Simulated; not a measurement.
# BGeH2 (doublet): PBE, r2SCAN, PBE0, B3LYP, r2SCAN0 over a scan of the distance Ge1–B2, cc-pVTZ, part 2 of 3

Gaussian basis; cc-pVTZ, all electrons in the functionals. Earlier steps stand in the parts before.

**15. PBE0, 1.885 Å**

Contents of in.yaml:

```yaml
crystal:
  periodic: [false, false, false]
  atoms:
    - {symbol: Ge, position_ang: [0.000000, 0.000000, -0.220401]}
    - {symbol: B, position_ang: [0.000000, 0.000000, 1.664781]}
    - {symbol: H, position_ang: [0.000000, 1.313392, -0.986177]}
    - {symbol: H, position_ang: [0.000000, -1.313392, -0.986177]}
basis:
  gaussian: {orbitals: cc-pVTZ}
magnetization: {spin_polarized: true, initial_magnetization: 1}
hamiltonian: {xc: {name: PBE0}}
output: {orbitals: {seedname: orbitals}}
```

Command:

```bash
$ dft run in.yaml --threads 1 --pin off --events-out ev --progress --plain --max-ram 2816MiB --backend cpu
```

What it wrote, cut to the lines that bear on the results:

```text
Functional definition: PBE0
  name "PBE0"
  cite "Adamo & Barone, J. Chem. Phys. 110, 6158 (1999) doi:10.1063/1.478522"
  cite "Perdew, Burke & Ernzerhof, Phys. Rev. Lett. 77, 3865 (1996) doi:10.1103/PhysRevLett.77.3865"
  parent pbe
[...]
746 factors; their error is unknown
[...]
mean field -57214.79481529 eV, -2102.6049278813 hartree, gradient 4.2e-6 eV, S^2 0.806605; 6 other end points of the search recorded, 0 dependent functions left out
reference -57214.79484138 eV, -2102.6049288398 hartree; 20, 19 occupied and 81, 82 virtual orbitals, 746 factors
Total energy: -57214.79484138 eV, -2102.6049288398 hartree
```

Run time: 12 s. Hardware: 1 thread of AMD EPYC 7R13, shared host; peak memory 0.31 GiB.

From the report: ⟨S²⟩ of the determinant 0.807 (pure doublet: 0.75).

**16. PBE0, 2.026 Å**

Contents of in.yaml:

```yaml
crystal:
  periodic: [false, false, false]
  atoms:
    - {symbol: Ge, position_ang: [0.000000, 0.000000, -0.238214]}
    - {symbol: B, position_ang: [0.000000, 0.000000, 1.787786]}
    - {symbol: H, position_ang: [0.000000, 1.313392, -1.003990]}
    - {symbol: H, position_ang: [0.000000, -1.313392, -1.003990]}
basis:
  gaussian: {orbitals: cc-pVTZ}
magnetization: {spin_polarized: true, initial_magnetization: 1}
hamiltonian: {xc: {name: PBE0}}
output: {forces: true, orbitals: {seedname: orbitals}}
```

Launched as before.

What it wrote, cut to the lines that bear on the results:

```text
Functional definition: PBE0
  name "PBE0"
  cite "Adamo & Barone, J. Chem. Phys. 110, 6158 (1999) doi:10.1063/1.478522"
  cite "Perdew, Burke & Ernzerhof, Phys. Rev. Lett. 77, 3865 (1996) doi:10.1103/PhysRevLett.77.3865"
  parent pbe
[...]
746 factors; their error is unknown
[...]
mean field -57214.85918998 eV, -2102.6072936071 hartree, gradient 6.3e-6 eV, S^2 1.131791; 7 other end points of the search recorded, 0 dependent functions left out
[...]
WARN: the results are in doubt because the forces break the atoms' symmetry
[...]
Total energy: -57214.85921659 eV, -2102.6072945851 hartree
Atom 0 at     0.000000     0.000000    -0.238214 Å, force     0.000000     0.019883     0.316322 eV/Å
Atom 1 at     0.000000     0.000000     1.787786 Å, force    -0.000000    -0.006798     0.547455 eV/Å
Atom 2 at     0.000000     1.313392    -1.003990 Å, force    -0.000000     0.079580    -0.433316 eV/Å
Atom 3 at     0.000000    -1.313392    -1.003990 Å, force     0.000000    -0.092665    -0.430460 eV/Å
Dipole moment:    -0.000000    -0.008993    -0.514248 e Å
In doubt: the forces break the atoms' symmetry
```

Wall time 17 s (1 thread of AMD EPYC 7R13, shared host); peak memory 0.27 GiB.

From the report: ⟨S²⟩ of the determinant 1.132 (pure doublet: 0.75). Mind the lines of doubt at the end of the log.

From 1.885 Å: -0.064 eV.

**17. PBE0, 2.569 Å**

Contents of in.yaml:

```yaml
crystal:
  periodic: [false, false, false]
  atoms:
    - {symbol: Ge, position_ang: [0.000000, 0.000000, -0.306900]}
    - {symbol: B, position_ang: [0.000000, 0.000000, 2.262100]}
    - {symbol: H, position_ang: [0.000000, 1.313392, -1.072676]}
    - {symbol: H, position_ang: [0.000000, -1.313392, -1.072676]}
basis:
  gaussian: {orbitals: cc-pVTZ}
magnetization: {spin_polarized: true, initial_magnetization: 1}
hamiltonian: {xc: {name: PBE0}}
output: {orbitals: {seedname: orbitals}}
```

Same command.

What it wrote, cut to the lines that bear on the results:

```text
Functional definition: PBE0
  name "PBE0"
  cite "Adamo & Barone, J. Chem. Phys. 110, 6158 (1999) doi:10.1063/1.478522"
  cite "Perdew, Burke & Ernzerhof, Phys. Rev. Lett. 77, 3865 (1996) doi:10.1103/PhysRevLett.77.3865"
  parent pbe
[...]
746 factors; their error is unknown
[...]
mean field -57214.19228121 eV, -2102.5827851621 hartree, gradient 3.4e-6 eV, S^2 0.759005; 4 other end points of the search recorded, 0 dependent functions left out
reference -57214.19230910 eV, -2102.5827861871 hartree; 20, 19 occupied and 81, 82 virtual orbitals, 746 factors
Total energy: -57214.19230910 eV, -2102.5827861871 hartree
```

Run time: 6.5 s. Hardware: 1 thread of AMD EPYC 7R13, shared host; peak memory 0.29 GiB.

From the report: ⟨S²⟩ of the determinant 0.759 (pure doublet: 0.75).

From 1.885 Å: +0.603 eV.

**18. PBE0, 3.482 Å**

Contents of in.yaml:

```yaml
crystal:
  periodic: [false, false, false]
  atoms:
    - {symbol: Ge, position_ang: [0.000000, 0.000000, -0.422388]}
    - {symbol: B, position_ang: [0.000000, 0.000000, 3.059612]}
    - {symbol: H, position_ang: [0.000000, 1.313392, -1.188164]}
    - {symbol: H, position_ang: [0.000000, -1.313392, -1.188164]}
basis:
  gaussian: {orbitals: cc-pVTZ}
magnetization: {spin_polarized: true, initial_magnetization: 1}
hamiltonian: {xc: {name: PBE0}}
output: {orbitals: {seedname: orbitals}}
```

Same command.

What it wrote, cut to the lines that bear on the results:

```text
Functional definition: PBE0
  name "PBE0"
  cite "Adamo & Barone, J. Chem. Phys. 110, 6158 (1999) doi:10.1063/1.478522"
  cite "Perdew, Burke & Ernzerhof, Phys. Rev. Lett. 77, 3865 (1996) doi:10.1103/PhysRevLett.77.3865"
  parent pbe
[...]
746 factors; their error is unknown
[...]
mean field -57212.62260839 eV, -2102.5251007500 hartree, gradient 4.8e-6 eV, S^2 0.835424; 8 other end points of the search recorded, 0 dependent functions left out
reference -57212.62263709 eV, -2102.5251018046 hartree; 20, 19 occupied and 81, 82 virtual orbitals, 746 factors
Total energy: -57212.62263709 eV, -2102.5251018046 hartree
```

Run time: 14 s. Hardware: 1 thread of AMD EPYC 7R13, shared host; peak memory 0.27 GiB.

From the report: ⟨S²⟩ of the determinant 0.835 (pure doublet: 0.75).

From 1.885 Å: +2.172 eV.

**19. PBE0, 4.997 Å**

Contents of in.yaml:

```yaml
crystal:
  periodic: [false, false, false]
  atoms:
    - {symbol: Ge, position_ang: [0.000000, 0.000000, -0.614026]}
    - {symbol: B, position_ang: [0.000000, 0.000000, 4.382974]}
    - {symbol: H, position_ang: [0.000000, 1.313392, -1.379802]}
    - {symbol: H, position_ang: [0.000000, -1.313392, -1.379802]}
basis:
  gaussian: {orbitals: cc-pVTZ}
magnetization: {spin_polarized: true, initial_magnetization: 1}
hamiltonian: {xc: {name: PBE0}}
output: {forces: true, orbitals: {seedname: orbitals}}
```

Launched as before.

What it wrote, cut to the lines that bear on the results:

```text
Functional definition: PBE0
  name "PBE0"
  cite "Adamo & Barone, J. Chem. Phys. 110, 6158 (1999) doi:10.1063/1.478522"
  cite "Perdew, Burke & Ernzerhof, Phys. Rev. Lett. 77, 3865 (1996) doi:10.1103/PhysRevLett.77.3865"
  parent pbe
[...]
746 factors; their error is unknown
[...]
mean field -57212.34394791 eV, -2102.5148601662 hartree, gradient 2.1e-10 eV, S^2 1.062290; 8 other end points of the search recorded, 0 dependent functions left out
[...]
WARN: the results are in doubt because the forces break the atoms' symmetry
[...]
Total energy: -57212.34398107 eV, -2102.5148613847 hartree
Atom 0 at     0.000000     0.000000    -0.614026 Å, force     0.000894    -0.000000     2.633597 eV/Å
Atom 1 at     0.000000     0.000000     4.382974 Å, force    -0.000119     0.000000    -0.031299 eV/Å
Atom 2 at     0.000000     1.313392    -1.379802 Å, force    -0.000388     0.255268    -1.301149 eV/Å
Atom 3 at     0.000000    -1.313392    -1.379802 Å, force    -0.000388    -0.255268    -1.301149 eV/Å
Dipole moment:    -0.000507     0.000000    -0.201271 e Å
In doubt: the forces break the atoms' symmetry
```

Wall time 27 s (1 thread of AMD EPYC 7R13, shared host); peak memory 0.26 GiB.

From the report: ⟨S²⟩ of the determinant 1.062 (pure doublet: 0.75). The program marks this result as in doubt; its last lines say why.

From 1.885 Å: +2.451 eV.

**20. B3LYP, 1.699 Å**

Contents of in.yaml:

```yaml
crystal:
  periodic: [false, false, false]
  atoms:
    - {symbol: Ge, position_ang: [0.000000, 0.000000, -0.196850]}
    - {symbol: B, position_ang: [0.000000, 0.000000, 1.502150]}
    - {symbol: H, position_ang: [0.000000, 1.313392, -0.962626]}
    - {symbol: H, position_ang: [0.000000, -1.313392, -0.962626]}
basis:
  gaussian: {orbitals: cc-pVTZ}
magnetization: {spin_polarized: true, initial_magnetization: 1}
hamiltonian: {xc: {name: B3LYP}}
```

The command is unchanged.

What it wrote, cut to the lines that bear on the results:

```text
Functional definition: B3LYP
  name "B3LYP"
  cite "Stephens, Devlin, Chabalowski & Frisch, J. Phys. Chem. 98, 11623 (1994) doi:10.1021/j100096a001"
  cite "Becke, Phys. Rev. A 38, 3098 (1988) doi:10.1103/PhysRevA.38.3098"
  cite "Lee, Yang & Parr, Phys. Rev. B 37, 785 (1988) doi:10.1103/PhysRevB.37.785"
  cite "Vosko, Wilk & Nusair, Can. J. Phys. 58, 1200 (1980) doi:10.1139/p80-159"
[...]
746 factors; their error is unknown
[...]
mean field -57223.94811618 eV, -2102.9413054846 hartree, gradient 2.6e-5 eV, S^2 0.763122; 2 other end points of the search recorded, 0 dependent functions left out
reference -57223.94832248 eV, -2102.9413130658 hartree; 20, 19 occupied and 81, 82 virtual orbitals, 746 factors
Total energy: -57223.94832248 eV, -2102.9413130658 hartree
```

Run time: 3.4 s. Hardware: 1 thread of AMD EPYC 7R13, shared host.

From the report: ⟨S²⟩ of the determinant 0.763 (pure doublet: 0.75).

**21. B3LYP, 1.885 Å**

Contents of in.yaml:

```yaml
crystal:
  periodic: [false, false, false]
  atoms:
    - {symbol: Ge, position_ang: [0.000000, 0.000000, -0.220401]}
    - {symbol: B, position_ang: [0.000000, 0.000000, 1.664781]}
    - {symbol: H, position_ang: [0.000000, 1.313392, -0.986177]}
    - {symbol: H, position_ang: [0.000000, -1.313392, -0.986177]}
basis:
  gaussian: {orbitals: cc-pVTZ}
magnetization: {spin_polarized: true, initial_magnetization: 1}
hamiltonian: {xc: {name: B3LYP}}
```

The command is unchanged.

What it wrote, cut to the lines that bear on the results:

```text
Functional definition: B3LYP
  name "B3LYP"
  cite "Stephens, Devlin, Chabalowski & Frisch, J. Phys. Chem. 98, 11623 (1994) doi:10.1021/j100096a001"
  cite "Becke, Phys. Rev. A 38, 3098 (1988) doi:10.1103/PhysRevA.38.3098"
  cite "Lee, Yang & Parr, Phys. Rev. B 37, 785 (1988) doi:10.1103/PhysRevB.37.785"
  cite "Vosko, Wilk & Nusair, Can. J. Phys. 58, 1200 (1980) doi:10.1139/p80-159"
[...]
746 factors; their error is unknown
[...]
mean field -57224.43977421 eV, -2102.9593735838 hartree, gradient 2.1e-6 eV, S^2 0.776546; 8 other end points of the search recorded, 0 dependent functions left out
reference -57224.43998514 eV, -2102.9593813352 hartree; 20, 19 occupied and 81, 82 virtual orbitals, 746 factors
Total energy: -57224.43998514 eV, -2102.9593813352 hartree
```

Wall time 14 s (1 thread of AMD EPYC 7R13, shared host); peak memory 0.27 GiB.

From the report: ⟨S²⟩ of the determinant 0.777 (pure doublet: 0.75).

**22. B3LYP, 2.026 Å**

Contents of in.yaml:

```yaml
crystal:
  periodic: [false, false, false]
  atoms:
    - {symbol: Ge, position_ang: [0.000000, 0.000000, -0.238214]}
    - {symbol: B, position_ang: [0.000000, 0.000000, 1.787786]}
    - {symbol: H, position_ang: [0.000000, 1.313392, -1.003990]}
    - {symbol: H, position_ang: [0.000000, -1.313392, -1.003990]}
basis:
  gaussian: {orbitals: cc-pVTZ}
magnetization: {spin_polarized: true, initial_magnetization: 1}
hamiltonian: {xc: {name: B3LYP}}
```

Launched as before.

What it wrote, cut to the lines that bear on the results:

```text
Functional definition: B3LYP
  name "B3LYP"
  cite "Stephens, Devlin, Chabalowski & Frisch, J. Phys. Chem. 98, 11623 (1994) doi:10.1021/j100096a001"
  cite "Becke, Phys. Rev. A 38, 3098 (1988) doi:10.1103/PhysRevA.38.3098"
  cite "Lee, Yang & Parr, Phys. Rev. B 37, 785 (1988) doi:10.1103/PhysRevB.37.785"
  cite "Vosko, Wilk & Nusair, Can. J. Phys. 58, 1200 (1980) doi:10.1139/p80-159"
[...]
746 factors; their error is unknown
[...]
mean field -57224.52480515 eV, -2102.9624984133 hartree, gradient 2.6e-6 eV, S^2 0.966142; 8 other end points of the search recorded, 0 dependent functions left out
reference -57224.52501528 eV, -2102.9625061352 hartree; 20, 19 occupied and 81, 82 virtual orbitals, 746 factors
Total energy: -57224.52501528 eV, -2102.9625061352 hartree
```

Run time: 16 s. Hardware: 1 thread of AMD EPYC 7R13, shared host; peak memory 0.27 GiB.

From the report: ⟨S²⟩ of the determinant 0.966 (pure doublet: 0.75).

From 1.885 Å: -0.085 eV.

**23. B3LYP, 2.569 Å**

Contents of in.yaml:

```yaml
crystal:
  periodic: [false, false, false]
  atoms:
    - {symbol: Ge, position_ang: [0.000000, 0.000000, -0.306900]}
    - {symbol: B, position_ang: [0.000000, 0.000000, 2.262100]}
    - {symbol: H, position_ang: [0.000000, 1.313392, -1.072676]}
    - {symbol: H, position_ang: [0.000000, -1.313392, -1.072676]}
basis:
  gaussian: {orbitals: cc-pVTZ}
magnetization: {spin_polarized: true, initial_magnetization: 1}
hamiltonian: {xc: {name: B3LYP}}
```

The command is unchanged.

What it wrote, cut to the lines that bear on the results:

```text
Functional definition: B3LYP
  name "B3LYP"
  cite "Stephens, Devlin, Chabalowski & Frisch, J. Phys. Chem. 98, 11623 (1994) doi:10.1021/j100096a001"
  cite "Becke, Phys. Rev. A 38, 3098 (1988) doi:10.1103/PhysRevA.38.3098"
  cite "Lee, Yang & Parr, Phys. Rev. B 37, 785 (1988) doi:10.1103/PhysRevB.37.785"
  cite "Vosko, Wilk & Nusair, Can. J. Phys. 58, 1200 (1980) doi:10.1139/p80-159"
[...]
746 factors; their error is unknown
[...]
mean field -57223.96621634 eV, -2102.9419706529 hartree, gradient 1.8e-5 eV, S^2 0.754903; 4 other end points of the search recorded, 0 dependent functions left out
reference -57223.96643736 eV, -2102.9419787755 hartree; 20, 19 occupied and 81, 82 virtual orbitals, 746 factors
Total energy: -57223.96643736 eV, -2102.9419787755 hartree
```

Wall time 6.5 s (1 thread of AMD EPYC 7R13, shared host); peak memory 0.29 GiB.

From the report: ⟨S²⟩ of the determinant 0.755 (pure doublet: 0.75).

From 1.885 Å: +0.474 eV.

**24. B3LYP, 3.482 Å**

Contents of in.yaml:

```yaml
crystal:
  periodic: [false, false, false]
  atoms:
    - {symbol: Ge, position_ang: [0.000000, 0.000000, -0.422388]}
    - {symbol: B, position_ang: [0.000000, 0.000000, 3.059612]}
    - {symbol: H, position_ang: [0.000000, 1.313392, -1.188164]}
    - {symbol: H, position_ang: [0.000000, -1.313392, -1.188164]}
basis:
  gaussian: {orbitals: cc-pVTZ}
magnetization: {spin_polarized: true, initial_magnetization: 1}
hamiltonian: {xc: {name: B3LYP}}
```

Same command.

What it wrote, cut to the lines that bear on the results:

```text
Functional definition: B3LYP
  name "B3LYP"
  cite "Stephens, Devlin, Chabalowski & Frisch, J. Phys. Chem. 98, 11623 (1994) doi:10.1021/j100096a001"
  cite "Becke, Phys. Rev. A 38, 3098 (1988) doi:10.1103/PhysRevA.38.3098"
  cite "Lee, Yang & Parr, Phys. Rev. B 37, 785 (1988) doi:10.1103/PhysRevB.37.785"
  cite "Vosko, Wilk & Nusair, Can. J. Phys. 58, 1200 (1980) doi:10.1139/p80-159"
[...]
746 factors; their error is unknown
[...]
mean field -57222.56875951 eV, -2102.8906150617 hartree, gradient 4.2e-6 eV, S^2 0.752896; 3 other end points of the search recorded, 0 dependent functions left out
reference -57222.56898917 eV, -2102.8906235016 hartree; 20, 19 occupied and 81, 82 virtual orbitals, 746 factors
Total energy: -57222.56898917 eV, -2102.8906235016 hartree
```

Wall time 7 s (1 thread of AMD EPYC 7R13, shared host); peak memory 0.29 GiB.

From the report: ⟨S²⟩ of the determinant 0.753 (pure doublet: 0.75).

From 1.885 Å: +1.871 eV.

**25. B3LYP, 4.997 Å**

Contents of in.yaml:

```yaml
crystal:
  periodic: [false, false, false]
  atoms:
    - {symbol: Ge, position_ang: [0.000000, 0.000000, -0.614026]}
    - {symbol: B, position_ang: [0.000000, 0.000000, 4.382974]}
    - {symbol: H, position_ang: [0.000000, 1.313392, -1.379802]}
    - {symbol: H, position_ang: [0.000000, -1.313392, -1.379802]}
basis:
  gaussian: {orbitals: cc-pVTZ}
magnetization: {spin_polarized: true, initial_magnetization: 1}
hamiltonian: {xc: {name: B3LYP}}
```

The command is unchanged.

What it wrote, cut to the lines that bear on the results:

```text
Functional definition: B3LYP
  name "B3LYP"
  cite "Stephens, Devlin, Chabalowski & Frisch, J. Phys. Chem. 98, 11623 (1994) doi:10.1021/j100096a001"
  cite "Becke, Phys. Rev. A 38, 3098 (1988) doi:10.1103/PhysRevA.38.3098"
  cite "Lee, Yang & Parr, Phys. Rev. B 37, 785 (1988) doi:10.1103/PhysRevB.37.785"
  cite "Vosko, Wilk & Nusair, Can. J. Phys. 58, 1200 (1980) doi:10.1139/p80-159"
[...]
746 factors; their error is unknown
[...]
mean field -57222.28658878 eV, -2102.8802454788 hartree, gradient 6.8e-6 eV, S^2 0.874913; 7 other end points of the search recorded, 0 dependent functions left out
reference -57222.28685070 eV, -2102.8802551042 hartree; 20, 19 occupied and 81, 82 virtual orbitals, 746 factors
Total energy: -57222.28685070 eV, -2102.8802551042 hartree
```

It took 14 s on 1 thread of AMD EPYC 7R13, shared host; peak memory 0.26 GiB.

From the report: ⟨S²⟩ of the determinant 0.875 (pure doublet: 0.75).

From 1.885 Å: +2.153 eV.

**26. r2SCAN0, 1.699 Å**

Contents of in.yaml:

```yaml
crystal:
  periodic: [false, false, false]
  atoms:
    - {symbol: Ge, position_ang: [0.000000, 0.000000, -0.196850]}
    - {symbol: B, position_ang: [0.000000, 0.000000, 1.502150]}
    - {symbol: H, position_ang: [0.000000, 1.313392, -0.962626]}
    - {symbol: H, position_ang: [0.000000, -1.313392, -0.962626]}
basis:
  gaussian: {orbitals: cc-pVTZ}
magnetization: {spin_polarized: true, initial_magnetization: 1}
hamiltonian: {xc: {name: r2SCAN0}}
```

The command is unchanged.

What it wrote, cut to the lines that bear on the results:

```text
Functional definition: r2SCAN0
  name "r2SCAN0"
  cite "Bursch, Neugebauer, Ehlert & Grimme, J. Chem. Phys. 156, 134105 (2022) doi:10.1063/5.0086040"
  cite "Furness, Kaplan, Ning, Perdew & Sun, J. Phys. Chem. Lett. 11, 8208 (2020) doi:10.1021/acs.jpclett.0c02405"
  cite "Furness, Kaplan, Ning, Perdew & Sun, J. Phys. Chem. Lett. 11, 9248 (2020) doi:10.1021/acs.jpclett.0c03077"
  parent r2scan
[...]
746 factors; their error is unknown
[...]
mean field -57221.28060419 eV, -2102.8432762269 hartree, gradient 9.0e-6 eV, S^2 0.803927; 4 other end points of the search recorded, 0 dependent functions left out
reference -57221.28061405 eV, -2102.8432765893 hartree; 20, 19 occupied and 81, 82 virtual orbitals, 746 factors
Total energy: -57221.28061405 eV, -2102.8432765893 hartree
```

Run time: 13 s. Hardware: 1 thread of AMD EPYC 7R13, shared host; peak memory 0.33 GiB.

From the report: ⟨S²⟩ of the determinant 0.804 (pure doublet: 0.75).

**27. r2SCAN0, 1.885 Å**

Contents of in.yaml:

```yaml
crystal:
  periodic: [false, false, false]
  atoms:
    - {symbol: Ge, position_ang: [0.000000, 0.000000, -0.220401]}
    - {symbol: B, position_ang: [0.000000, 0.000000, 1.664781]}
    - {symbol: H, position_ang: [0.000000, 1.313392, -0.986177]}
    - {symbol: H, position_ang: [0.000000, -1.313392, -0.986177]}
basis:
  gaussian: {orbitals: cc-pVTZ}
magnetization: {spin_polarized: true, initial_magnetization: 1}
hamiltonian: {xc: {name: r2SCAN0}}
```

Launched as before.

What it wrote, cut to the lines that bear on the results:

```text
Functional definition: r2SCAN0
  name "r2SCAN0"
  cite "Bursch, Neugebauer, Ehlert & Grimme, J. Chem. Phys. 156, 134105 (2022) doi:10.1063/5.0086040"
  cite "Furness, Kaplan, Ning, Perdew & Sun, J. Phys. Chem. Lett. 11, 8208 (2020) doi:10.1021/acs.jpclett.0c02405"
  cite "Furness, Kaplan, Ning, Perdew & Sun, J. Phys. Chem. Lett. 11, 9248 (2020) doi:10.1021/acs.jpclett.0c03077"
  parent r2scan
[...]
746 factors; their error is unknown
[...]
mean field -57221.75080628 eV, -2102.8605558349 hartree, gradient 2.9e-6 eV, S^2 0.912410; 9 other end points of the search recorded, 0 dependent functions left out
reference -57221.75081635 eV, -2102.8605562049 hartree; 20, 19 occupied and 81, 82 virtual orbitals, 746 factors
Total energy: -57221.75081635 eV, -2102.8605562049 hartree
```

Wall time 33 s (1 thread of AMD EPYC 7R13, shared host); peak memory 0.34 GiB.

From the report: ⟨S²⟩ of the determinant 0.912 (pure doublet: 0.75).

**28. r2SCAN0, 2.026 Å**

Contents of in.yaml:

```yaml
crystal:
  periodic: [false, false, false]
  atoms:
    - {symbol: Ge, position_ang: [0.000000, 0.000000, -0.238214]}
    - {symbol: B, position_ang: [0.000000, 0.000000, 1.787786]}
    - {symbol: H, position_ang: [0.000000, 1.313392, -1.003990]}
    - {symbol: H, position_ang: [0.000000, -1.313392, -1.003990]}
basis:
  gaussian: {orbitals: cc-pVTZ}
magnetization: {spin_polarized: true, initial_magnetization: 1}
hamiltonian: {xc: {name: r2SCAN0}}
```

Same command.

What it wrote, cut to the lines that bear on the results:

```text
Functional definition: r2SCAN0
  name "r2SCAN0"
  cite "Bursch, Neugebauer, Ehlert & Grimme, J. Chem. Phys. 156, 134105 (2022) doi:10.1063/5.0086040"
  cite "Furness, Kaplan, Ning, Perdew & Sun, J. Phys. Chem. Lett. 11, 8208 (2020) doi:10.1021/acs.jpclett.0c02405"
  cite "Furness, Kaplan, Ning, Perdew & Sun, J. Phys. Chem. Lett. 11, 9248 (2020) doi:10.1021/acs.jpclett.0c03077"
  parent r2scan
[...]
746 factors; their error is unknown
[...]
mean field -57221.83366759 eV, -2102.8636009320 hartree, gradient 4.9e-6 eV, S^2 1.295784; 8 other end points of the search recorded, 0 dependent functions left out
reference -57221.83367794 eV, -2102.8636013123 hartree; 20, 19 occupied and 81, 82 virtual orbitals, 746 factors
Total energy: -57221.83367794 eV, -2102.8636013123 hartree
```

Run time: 44 s. Hardware: 1 thread of AMD EPYC 7R13, shared host; peak memory 0.31 GiB.

From the report: ⟨S²⟩ of the determinant 1.296 (pure doublet: 0.75). The determinant is far from a pure spin state, so its energy mixes those of several spin states (harmless only where they are near-degenerate, as at dissociation).

From 1.885 Å: -0.083 eV.

[end of part 2 of 3]
